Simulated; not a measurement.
# In2Se3: moving one atom along a line

This session takes In2Se3 and sets out to map the energy as atom 3 (Se) is pushed off its site.

Program: an electronic-structure code. Level of theory: DFT PBEsol+D3(BJ), scalar-relativistic, plane waves, PAW. These are calculated values, not measurements.

3 further runs of the same task are left out: 1 that didn't finish, 2 set aside as unsound or not needed.

**1. The structure to begin with**

The structure is trigonal, space group P-3m1 (No. 164). Conventional cell: a = 3.908 Å, b = 3.908 Å, c = 9.038 Å, α = 90.00°, β = 90.00°, γ = 120.00°. In (site symmetry 3m) is surrounded by 6 Se at 2.63 to 2.90 Å. Around Se (site symmetry -3m) lie 6 In at 2.90 Å. Around Se (site symmetry 3m) lie 3 In at 2.63 Å.

Coordinates:

```cif
data_structure
_symmetry_space_group_name_H-M 'P 1'
_symmetry_Int_Tables_number 1
_cell_length_a 3.9078
_cell_length_b 3.9078
_cell_length_c 9.0382
_cell_angle_alpha 89.997
_cell_angle_beta 89.998
_cell_angle_gamma 60.000
_cell_volume 119.53
loop_
_atom_site_label
_atom_site_type_symbol
_atom_site_fract_x
_atom_site_fract_y
_atom_site_fract_z
_atom_site_occupancy
In1 In 0.33334 0.33335 0.79876 1
In2 In 0.66666 0.66665 0.20124 1
Se1 Se 0.00000 0.00000 0.00000 1
Se2 Se 0.33333 0.33330 0.35062 1
Se3 Se 0.66667 0.66670 0.64938 1
```

It goes back to an entry of the Materials Project, which need not be the stable form.

This cell was relaxed beforehand with the same method: volume 23.91 Å³/atom, gap on the mesh none (metal).

**2. The undisturbed cell**

Contents of input.yaml:

```yaml
crystal:
  lattice:
    - [3.9078048389, 0.0008979052, -0.0033157684]
    - [1.9531019656, 3.3847193882, -0.0066273638]
    - [0.0079462633, 0.0136133785, 9.0381553497]
  atoms:
    - { symbol: In, position: [0.3333355824, 0.3333527594, 0.7987566571] }
    - { symbol: In, position: [0.6666644176, 0.6666472406, 0.2012433429] }
    - { symbol: Se, position: [0.0, 0.0, 0.0] }
    - { symbol: Se, position: [0.3333262008, 0.3332981962, 0.3506228295] }
    - { symbol: Se, position: [0.6666737992, 0.6667018038, 0.6493771705] }
basis:
  ecutwfc: 420
kpoints:
  mp_grid: { grid: [12, 12, 6] }
hamiltonian:
  xc: pbesol
  dispersion: d3bj
scf:
  occupations: { method: gaussian, width: 0.15 }
output:
  forces: true
  stress: true
  eigenvalues: true
```

Started as:

```console
$ dft run input.yaml --threads 1 --pin off --max-ram 2560MiB --backend cpu --events-out ev --progress --plain --runs-dir out
```

Output:

```text
Warning: RAYON_NUM_THREADS=1 ignored (pool sized by the plan → 1); use --threads N
Engine: dft, x86_64-unknown-linux-gnu
Pseudopotentials: kind: paw
Pseudopotential: In, paw, valence charge 13, recommended cutoff 420 eV (normal), In.paw
Pseudopotential: Se, paw, valence charge 16, recommended cutoff 420 eV (normal), Se.paw
Functional definition: PBEsol
  exchange = pbesol_x
  correlation = pbesol_c
Crystal: 5 atoms, lattice volume = 119.531 Å³
Basis set: ecut = 420 eV, 2347 PW (Γ), exchange–correlation on 54×54×128 points (8 copies of the dense FFT grid, shifted against one another)
Bands: 45, of which v1, the nominal top of the filled ones, is band 37 counted from 1 (36 counted from 0)
Symmetry: 2 space group operations
Space group: P-1 (ITA 2), of the structure as read, at distance tolerance 4.9e-5 Å
k-points: 436 of 864
Non-local potential: In, projectors of the file, l = 0: 2, l = 1: 2, l = 2: 2, l = 3: 2
Non-local potential: Se, projectors of the file, l = 0: 2, l = 1: 2, l = 2: 3, l = 3: 1
PAW form: soft (Blöchl's): semilocal exchange-correlation on the pseudo side does not see the compensation charge
PAW frozen core: In, regenerated for the run's functional, and the local potential with it (the file was generated under x = pbe(κ = 0.804, μ = 0.2195149727645171), c = pbe(β = 0.06672455060314922))
PAW frozen core: Se, regenerated for the run's functional, and the local potential with it (the file was generated under x = pbe(κ = 0.804, μ = 0.2195149727645171), c = pbe(β = 0.06672455060314922))
PAW one-centre angular grid: In, 590 points (default); XC on 64 Gauss nodes
PAW one-centre angular grid: Se, 590 points (default); XC on 64 Gauss nodes
Initial density: superposition of atomic densities (neutral atoms: chi_scale 0, normalization atom), corrected by the library's trained network
Initial wavefunctions: pseudopotential atomic-orbital guess
Functional: x = pbesol(κ = 0.804, μ = 0.12345679012345678), c = pbesol(β = 0.046)
SCF iter   1: F=—  HF=-27327.501056 eV  |F-HF|=—  |Δ(HF+E_count)|=         —  Δρ=4.30e-3  dr2=2.60e-2  ethr=1.77e-3  ⟨swp⟩=7.4  Hψ=79372  notcnv=0  defer=51
preconditioner: auto → LDOS  [metal: Δε(μ)=0.028 eV  Ē_g=14.024 eV  σ=0.150 eV  W_gap=0.11  n_scr=36 (ndim 8)  ℏωp=22.5 eV  f_vac=0.035  D(μ)=1.04/eV (n_scr^D=2)  β→1.0]
SCF iter   2: F=—  HF=-27327.495536 eV  |F-HF|=—  |Δ(HF+E_count)|=   5.52e-3  Δρ=2.62e-3  dr2=1.09e-2  ethr=3.51e-5  ⟨swp⟩=2.1  Hψ=41082  notcnv=0  defer=862
SCF iter   3: F=—  HF=-27327.491229 eV  |F-HF|=—  |Δ(HF+E_count)|=   4.31e-3  Δρ=3.28e-4  dr2=2.74e-4  ethr=1.48e-5  ⟨swp⟩=2.0  Hψ=34669  notcnv=0  defer=862
SCF iter   4: F=—  HF=-27327.491144 eV  |F-HF|=—  |Δ(HF+E_count)|=   8.57e-5  Δρ=8.44e-5  dr2=1.06e-5  ethr=3.70e-7  ⟨swp⟩=2.0  Hψ=34678  notcnv=0  defer=862
SCF iter   5: F=—  HF=-27327.491148 eV  |F-HF|=—  |Δ(HF+E_count)|=   4.57e-6  Δρ=2.17e-5  dr2=7.41e-7  ethr=1.44e-8  ⟨swp⟩=2.4  Hψ=28751  notcnv=0  defer=862
SCF iter   6: F=-27327.491148 eV  HF=-27327.491148 eV  |F-HF|=2.16e-9  |Δ(HF+E_count)|=   2.88e-7  Δρ=5.55e-6  dr2=2.64e-8  ethr=1.35e-10  ⟨swp⟩=8.7  Hψ=91560  notcnv=0
SCF 1 converged in 6 iterations: F = -27327.491148 eV  dr2 = 2.64e-8
SCF converged after 6 iterations
Free energy (F): -27327.491148 eV
Harris-Foulkes:  -27327.491148 eV  (|F-HF|=2.16e-9)
Internal energy: -27327.479978 eV  (E = F + TS)
E sigma→0 (E₀):  -27327.485563 eV
Entropy (-TS):   -0.011170 eV (-2.234 meV/atom)
Fermi energy:    9.014198 eV
--- Per-component energies (eV) ---
  E_band       = -1153.045364
  E_kinetic    = 845.784978
  E_local      = -9398.338506  (includes V_loc(G=0)·N_el)
  E_nonlocal   = -1039.177079
  E_hartree    = 4445.147678
  E_xc         = -737.279101
  E_vxc        = -494.734879  (∫ρ·V_xc dr)
  E_paw        = -13774.792788  (= ΣΔE_a)
  E_vpaw       = 43.130853  (= ΣTr[D̂ρ^β])
  E_aug_tail   = -0.001759  (compensation charges beyond the density's cutoff)
  E_ewald      = -7670.587073
  E_disp       = -1.733485  (pairwise vdW)
  E_core_change = 3.497156  (= ΣΔE_core)
  E_smearing   = -0.011170  (= −TS)
  E_closure    = 0.000000  (closes the sum)
  Σ components = -27327.491148   (vs F -27327.491148, Δ=0.00e0)
--- Forces (eV/Å), atoms counted from 1 ---
  atom   1  In     0.00002726     0.00000322     0.00906176
  atom   2  In    -0.00002726    -0.00000322    -0.00906176
  atom   3  Se     0.00000000     0.00000000     0.00000000
  atom   4  Se     0.00004753     0.00004053     0.01516137
  atom   5  Se    -0.00004753    -0.00004053    -0.01516137
  max |Σ_I F_I| component: 0.00e0 eV/Å
--- Stress (GPa, compression-positive) ---
        0.007987       0.000008      -0.000272
        0.000008       0.008006      -0.000402
       -0.000272      -0.000402      -0.029134
  P = ⅓ Tr σ = -0.0044 GPa (-0.044 kbar)
--- Band table (eV; the first three rows and the last of 436) ---
  k-point 0: bands = ["-38.2435", "-38.2435", "-38.2367", "-38.2367", "-38.2328", "-37.9290", "-37.9290", "-37.9289", "-37.9289", "-37.9162", "-37.9162", "-37.9154", "-37.9154", "-37.9103", "-37.9103", "-5.2372", "-5.2372", "-5.2208", "-5.2208", "-5.2096", "-5.2079", "-5.1162", "-5.1162", "-5.1017", "-5.1017", "-4.7853", "-3.7412", "-3.6780", "3.3997", "4.7578", "8.0595", "8.0595", "8.2450", "8.2453", "8.7032", "8.7034", "8.7835", "9.6714", "11.9174", "12.1201", "13.8369", "13.8370", "14.3936", "14.9239", "14.9239"]
  k-point 1: bands = ["-38.2435", "-38.2435", "-38.2367", "-38.2367", "-38.2328", "-37.9290", "-37.9290", "-37.9289", "-37.9289", "-37.9162", "-37.9162", "-37.9154", "-37.9154", "-37.9103", "-37.9103", "-5.2374", "-5.2374", "-5.2206", "-5.2206", "-5.2100", "-5.2075", "-5.1162", "-5.1162", "-5.1017", "-5.1017", "-4.7578", "-3.9550", "-3.4813", "3.2378", "5.0355", "8.0381", "8.0381", "8.2820", "8.2823", "8.3036", "8.6871", "8.6873", "10.1239", "11.8587", "12.1000", "13.7841", "13.7842", "14.4613", "15.0261", "15.0261"]
  k-point 2: bands = ["-38.2435", "-38.2435", "-38.2367", "-38.2367", "-38.2328", "-37.9290", "-37.9290", "-37.9289", "-37.9289", "-37.9162", "-37.9162", "-37.9154", "-37.9154", "-37.9103", "-37.9103", "-5.2377", "-5.2377", "-5.2203", "-5.2203", "-5.2106", "-5.2072", "-5.1162", "-5.1162", "-5.1017", "-5.1017", "-4.6860", "-4.1682", "-3.3186", "2.9993", "5.5959", "7.5911", "8.0072", "8.0072", "8.3510", "8.3512", "8.6480", "8.6482", "10.7675", "11.7147", "12.0052", "13.6963", "13.6963", "14.6409", "15.2217", "15.2218"]
  k-point 435: bands = ["-38.2435", "-38.2431", "-38.2369", "-38.2368", "-38.2326", "-37.9290", "-37.9288", "-37.9286", "-37.9285", "-37.9163", "-37.9161", "-37.9157", "-37.9153", "-37.9101", "-37.9101", "-5.7188", "-5.5629", "-5.2156", "-5.1875", "-5.1823", "-5.1556", "-5.0995", "-5.0759", "-5.0510", "-5.0458", "-3.5121", "-2.6375", "-2.5113", "2.4953", "3.7418", "4.4174", "5.9979", "6.0892", "6.5171", "7.0519", "8.5604", "8.7692", "9.4688", "11.0231", "12.1504", "14.1529", "14.3411", "14.7423", "15.0658", "17.0168"]
```

Wall time 58 s (1 thread of Intel Xeon 6975P-C (Granite Rapids), shared host); peak memory 1.6 GiB.

The reference gives a free energy of -27327.4911 eV, pressure 0.00 GPa, largest force 0.015 eV/Å and gap on the mesh none (metal).

**3. Next: moving one atom along a line**

Atom 3 (Se) is moved by x along the Cartesian unit vector (-0.675, 0.388, -0.628); the cell and all other atoms stay fixed. Forces below are components along that vector, summed over the moved atoms. In a periodic cell its images move with it.

**4. At x = -0.600 Å**

Edit input.yaml of step 2 so:

```diff
@@ -8,3 +8,3 @@
     - { symbol: In, position: [0.6666644176, 0.6666472406, 0.2012433429] }
-    - { symbol: Se, position: [0.0, 0.0, 0.0] }
+    - { symbol: Se, position: [0.1380235155, -0.0690160125, 0.0416646111] }
     - { symbol: Se, position: [0.3333262008, 0.3332981962, 0.3506228295] }
```

Started as:

```console
$ dft run input.yaml --threads 1 --pin off --max-ram 2560MiB --backend cpu --events-out ev --progress --plain --runs-dir out
```

Output:

```text
Warning: RAYON_NUM_THREADS=1 ignored (pool sized by the plan → 1); use --threads N
[... 7 set-up lines as earlier in the session ...]
Crystal: 5 atoms, lattice volume = 119.531 Å³
Basis set: ecut = 420 eV, 2347 PW (Γ), exchange–correlation on 54×54×128 points (8 copies of the dense FFT grid, shifted against one another)
Bands: 45, of which v1, the nominal top of the filled ones, is band 37 counted from 1 (36 counted from 0)
Symmetry: 1 space group operations
Space group: P1 (ITA 1), of the structure as read, at distance tolerance 4.9e-5 Å
k-points: 436 of 864 (time reversal used)
[... 10 set-up lines as earlier in the session ...]
SCF iter   1: F=—  HF=-27326.670992 eV  |F-HF|=—  |Δ(HF+E_count)|=         —  Δρ=4.17e-3  dr2=2.19e-2  ethr=1.77e-3  ⟨swp⟩=7.4  Hψ=81453  notcnv=0  defer=1
preconditioner: auto → LDOS  [metal: Δε(μ)=0.132 eV  Ē_g=14.089 eV  σ=0.150 eV  W_gap=0.47  n_scr=36 (ndim 8)  ℏωp=22.5 eV  f_vac=0.035  D(μ)=0.40/eV (n_scr^D=2)  β→1.0]
SCF iter   2: F=—  HF=-27326.669709 eV  |F-HF|=—  |Δ(HF+E_count)|=   1.28e-3  Δρ=3.11e-3  dr2=1.87e-2  ethr=2.96e-5  ⟨swp⟩=2.0  Hψ=41322  notcnv=0  defer=692
SCF iter   3: F=—  HF=-27326.663720 eV  |F-HF|=—  |Δ(HF+E_count)|=   5.99e-3  Δρ=5.51e-4  dr2=2.47e-3  ethr=2.52e-5  ⟨swp⟩=3.0  Hψ=35294  notcnv=0  defer=293
automatic band count: iteration 3 solves 44 bands in place of 45: the levels show a gap, and the empty bands left out lie too high to hold charge; the band table lists the bands solved (type scf.n_extra_bands for more)
SCF iter   4: F=—  HF=-27326.663312 eV  |F-HF|=—  |Δ(HF+E_count)|=   4.08e-4  Δρ=1.60e-4  dr2=2.33e-5  ethr=3.33e-6  ⟨swp⟩=5.3  Hψ=40077  notcnv=0  defer=52
automatic band count: iteration 4 solves 45 bands in place of 44: the levels no longer show a gap clear of their residuals, so the SCF keeps every band
SCF iter   5: F=—  HF=-27326.663320 eV  |F-HF|=—  |Δ(HF+E_count)|=   8.01e-6  Δρ=4.32e-5  dr2=2.32e-6  ethr=3.15e-8  ⟨swp⟩=2.0  Hψ=39251  notcnv=0  defer=52
SCF iter   6: F=—  HF=-27326.663320 eV  |F-HF|=—  |Δ(HF+E_count)|=   2.30e-7  Δρ=1.17e-5  dr2=3.60e-7  ethr=3.14e-9  ⟨swp⟩=2.0  Hψ=34933  notcnv=0  defer=52
SCF iter   7: F=-27326.663320 eV  HF=-27326.663320 eV  |F-HF|=8.96e-9  |Δ(HF+E_count)|=   3.85e-8  Δρ=3.89e-6  dr2=2.63e-8  ethr=1.35e-10  ⟨swp⟩=9.4  Hψ=95188  notcnv=0
SCF 1 converged in 7 iterations: F = -27326.663320 eV  dr2 = 2.63e-8
SCF converged after 7 iterations
Free energy (F): -27326.663320 eV
Harris-Foulkes:  -27326.663320 eV  (|F-HF|=8.96e-9)
Internal energy: -27326.659032 eV  (E = F + TS)
E sigma→0 (E₀):  -27326.661176 eV
Entropy (-TS):   -0.004288 eV (-0.858 meV/atom)
Fermi energy:    9.264256 eV
--- Per-component energies (eV) ---
  E_band       = -1155.682348
  E_kinetic    = 849.167560
  E_local      = -9591.797437  (includes V_loc(G=0)·N_el)
  E_nonlocal   = -1039.491230
  E_hartree    = 4539.212554
  E_xc         = -738.905712
  E_vxc        = -496.771280  (∫ρ·V_xc dr)
  E_paw        = -13773.863426  (= ΣΔE_a)
  E_vpaw       = 44.782516  (= ΣTr[D̂ρ^β])
  E_aug_tail   = -0.001755  (compensation charges beyond the density's cutoff)
  E_ewald      = -7572.742297
  E_disp       = -1.734445  (pairwise vdW)
  E_core_change = 3.497156  (= ΣΔE_core)
  E_smearing   = -0.004288  (= −TS)
  E_closure    = -0.000000  (closes the sum)
  Σ components = -27326.663320   (vs F -27326.663320, Δ=0.00e0)
--- Forces (eV/Å), atoms counted from 1 ---
  atom   1  In    -0.26663966     0.15465516     0.41832234
  atom   2  In     2.47412366    -1.42248127     2.65137746
  atom   3  Se    -2.18268116     1.25161962    -4.04277992
  atom   4  Se    -0.13090878     0.07686113     0.66020747
  atom   5  Se     0.10611528    -0.06065992     0.31289765
  max |Σ_I F_I| component: 2.50e-5 eV/Å
--- Stress (GPa, compression-positive) ---
        5.883045      -2.635994       4.423729
       -2.635994       2.816108      -2.546115
        4.423730      -2.546116       4.783268
  P = ⅓ Tr σ = 4.4941 GPa (44.941 kbar)
--- Band table (eV; the first three rows and the last of 436) ---
  k-point 0: bands = ["-38.3427", "-38.3176", "-38.3121", "-38.2718", "-38.2700", "-38.2071", "-38.2031", "-38.1983", "-38.1877", "-38.1845", "-37.6437", "-37.6309", "-37.6188", "-37.5822", "-37.5776", "-5.9234", "-5.3319", "-5.3046", "-5.3039", "-5.2375", "-5.2248", "-5.2128", "-5.2026", "-5.1064", "-5.0893", "-4.6854", "-4.0299", "-3.2899", "3.4388", "4.8134", "7.4840", "7.8956", "8.2526", "8.3809", "8.7299", "8.7589", "8.9449", "9.6780", "11.8017", "12.2243", "13.6162", "13.7512", "14.3195", "14.5932", "15.4685"]
  k-point 1: bands = ["-38.3427", "-38.3176", "-38.3121", "-38.2718", "-38.2700", "-38.2071", "-38.2031", "-38.1983", "-38.1877", "-38.1845", "-37.6437", "-37.6309", "-37.6188", "-37.5822", "-37.5776", "-5.9220", "-5.3319", "-5.3047", "-5.3040", "-5.2375", "-5.2248", "-5.2127", "-5.2026", "-5.1065", "-5.0893", "-4.6626", "-4.1006", "-3.2330", "3.2814", "5.0832", "7.4798", "7.9114", "8.2438", "8.3358", "8.3431", "8.7811", "8.8931", "10.1064", "11.7410", "12.2267", "13.6143", "13.7147", "14.2983", "14.6569", "15.5401"]
  k-point 2: bands = ["-38.3427", "-38.3176", "-38.3121", "-38.2718", "-38.2700", "-38.2071", "-38.2031", "-38.1983", "-38.1877", "-38.1845", "-37.6437", "-37.6309", "-37.6188", "-37.5822", "-37.5776", "-5.9194", "-5.3318", "-5.3047", "-5.3041", "-5.2377", "-5.2250", "-5.2125", "-5.2026", "-5.1065", "-5.0892", "-4.6003", "-4.2413", "-3.1366", "3.0474", "5.6272", "7.4125", "7.7310", "7.9503", "8.2308", "8.2678", "8.8179", "8.8932", "10.7168", "11.5735", "12.2002", "13.6255", "13.6522", "14.2524", "14.7773", "15.6856"]
  k-point 435: bands = ["-38.3426", "-38.3175", "-38.3119", "-38.2718", "-38.2697", "-38.2068", "-38.2031", "-38.1982", "-38.1876", "-38.1844", "-37.6435", "-37.6308", "-37.6188", "-37.5823", "-37.5773", "-6.0413", "-5.6637", "-5.3519", "-5.2894", "-5.2746", "-5.2041", "-5.1786", "-5.1476", "-5.0921", "-5.0210", "-3.5158", "-2.8208", "-2.3873", "2.5352", "3.6858", "4.3338", "5.7059", "6.3503", "6.5649", "7.0753", "8.2050", "8.8188", "9.9857", "10.9972", "12.1383", "13.2821", "14.3186", "14.8798", "15.9525", "16.9340"]
```

Run time: 1.7 min. Hardware: 1 thread of Intel Xeon 6975P-C (Granite Rapids), shared host; peak memory 1.6 GiB.

(Continued in part 2 of 2.)
